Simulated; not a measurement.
# InSb₃: one atom moved over a plane

Aim: map the energy of InSb₃ (Pm-3m, No. 221; 8 atoms in the cell) over two coordinates, and find its wells, ridges and stiffness.

Computed with an electronic-structure code (DFT LDA+D3(BJ), scalar-relativistic, plane waves, PAW, unless a step's input says otherwise).

2 further runs of the same task are left out: 2 set aside as unsound or not needed.

## 1. The system as given

The structure is cubic, space group Pm-3m (No. 221). Conventional cell: a = 4.806 Å, b = 4.806 Å, c = 4.806 Å, α = 90.00°, β = 90.00°, γ = 90.00°. Around In (site symmetry m-3m) lie 12 Sb at 3.40 Å. Sb (site symmetry 4/mmm) has 4 In at 3.40 Å and 8 Sb at 3.40 Å as nearest neighbours.

As a file:

```
In Sb
1.0
     4.80637    0.00000    0.00000
     0.00000    4.80637    0.00000
     0.00000    0.00000    4.80637
In Sb
1 3
Direct
  0.00000 0.00000 0.00000
  0.50000 0.00000 0.50000
  0.00000 0.50000 0.50000
  0.50000 0.50000 0.00000
```

The structure comes from the Materials Project (structure only).

## 2. Probe: one point at the start

File input.yaml:

```yaml
crystal:
  lattice:
    - [4.806367, 0.0, 0.0]
    - [0.0, 4.806367, 0.0]
    - [0.0, 0.0, 4.806367]
  atoms:
    - { symbol: In, position: [0.0, 0.0, 0.0] }
    - { symbol: Sb, position: [0.5, 0.0, 0.5] }
    - { symbol: Sb, position: [0.0, 0.5, 0.5] }
    - { symbol: Sb, position: [0.5, 0.5, 0.0] }
basis:
  ecutwfc: 420
kpoints:
  mp_grid: { grid: [4, 4, 4] }
hamiltonian:
  xc: lda
  pseudopotentials: { kind: paw, paw: { folder: soft_1 } }
  dispersion: d3bj
scf:
  occupations: { method: gaussian, width: 0.1 }
output:
  forces: true
  stress: true
  eigenvalues: true
```

Launch:

```bash
> dft run input.yaml --threads 4 --pin off --max-ram 8192MiB --backend cpu --events-out ev --progress --plain --runs-dir out
```

Standard output, cut to the lines that bear on the results:

```text
Warning: <dir> the record states the generating functional pbe (its physics header spells it `PBE`), which answers neither for hamiltonian.xc's functional nor for the lda family's — results may be inconsistent (PPs are generated against a specific XC)
[...]
Warning: the engine holds no damping parameters fitted to this dispersion correction and functional, so the run takes those fitted to pbe (hamiltonian.dispersion, under Limitations)
Warning: RAYON_NUM_THREADS=4 ignored (pool sized by the plan → 4); use --threads N
[...]
Pseudopotentials: kind: paw
Pseudopotential: In, paw, valence charge 13, recommended cutoff 420 eV (normal), <dir>
Pseudopotential: Sb, paw, valence charge 15, recommended cutoff 420 eV (normal), <dir>
Functional definition: SPW92
[...]
Crystal: 4 atoms, lattice volume = 111.033 Å³
Basis set: ecut = 420 eV, 2109 PW (Γ)
[...]
k-points: 10 of 64
[...]
SCF iter   1: F=—  HF=-24466.077075 eV  |F-HF|=—  |Δ(HF+E_count)|=         —  Δρ=1.30e-2  dr2=4.00e-1  ethr=3.10e-3  ⟨swp⟩=7.1  Hψ=1625  notcnv=0
[...]
SCF iter   7: F=-24465.912602 eV  HF=-24465.912602 eV  |F-HF|=1.82e-8  |Δ(HF+E_count)|=   3.49e-9  Δρ=4.92e-6  dr2=1.30e-8  ethr=1.72e-10  ⟨swp⟩=9.6  Hψ=1689  notcnv=0
[...]
SCF converged after 7 iterations
Free energy (F): -24465.912602 eV
[...]
E sigma→0 (E₀):  -24465.906294 eV
Entropy (-TS):   -0.012616 eV (-3.154 meV/atom)
Fermi energy:    10.416763 eV
[...]
--- Forces (eV/Å), atoms counted from 1 ---
  atom   1  In     0.00000000     0.00000000    -0.00000000
  atom   2  Sb    -0.00000000    -0.00000000    -0.00000000
  atom   3  Sb     0.00000000    -0.00000000    -0.00000000
  atom   4  Sb     0.00000000     0.00000000    -0.00000000
[...]
--- Stress (GPa, compression-positive) ---
       -6.254016       0.000000       0.000000
       -0.000000      -6.254016       0.000000
        0.000000       0.000000      -6.254016
  P = ⅓ Tr σ = -6.2540 GPa (-62.540 kbar)
--- Band table (eV; the first three rows and the last of 10) ---
[...]
```

Wall time 0.46 s (4 threads of Intel Xeon 6975P-C (Granite Rapids), shared host); peak memory 0.44 GiB.

From the probe: pressure -6.3 GPa, largest force 0.00 eV/Å, gap on this mesh none (metal). By this gap the next run takes a mesh of 10×10×10.

(Part 1 of 4 ends here.)
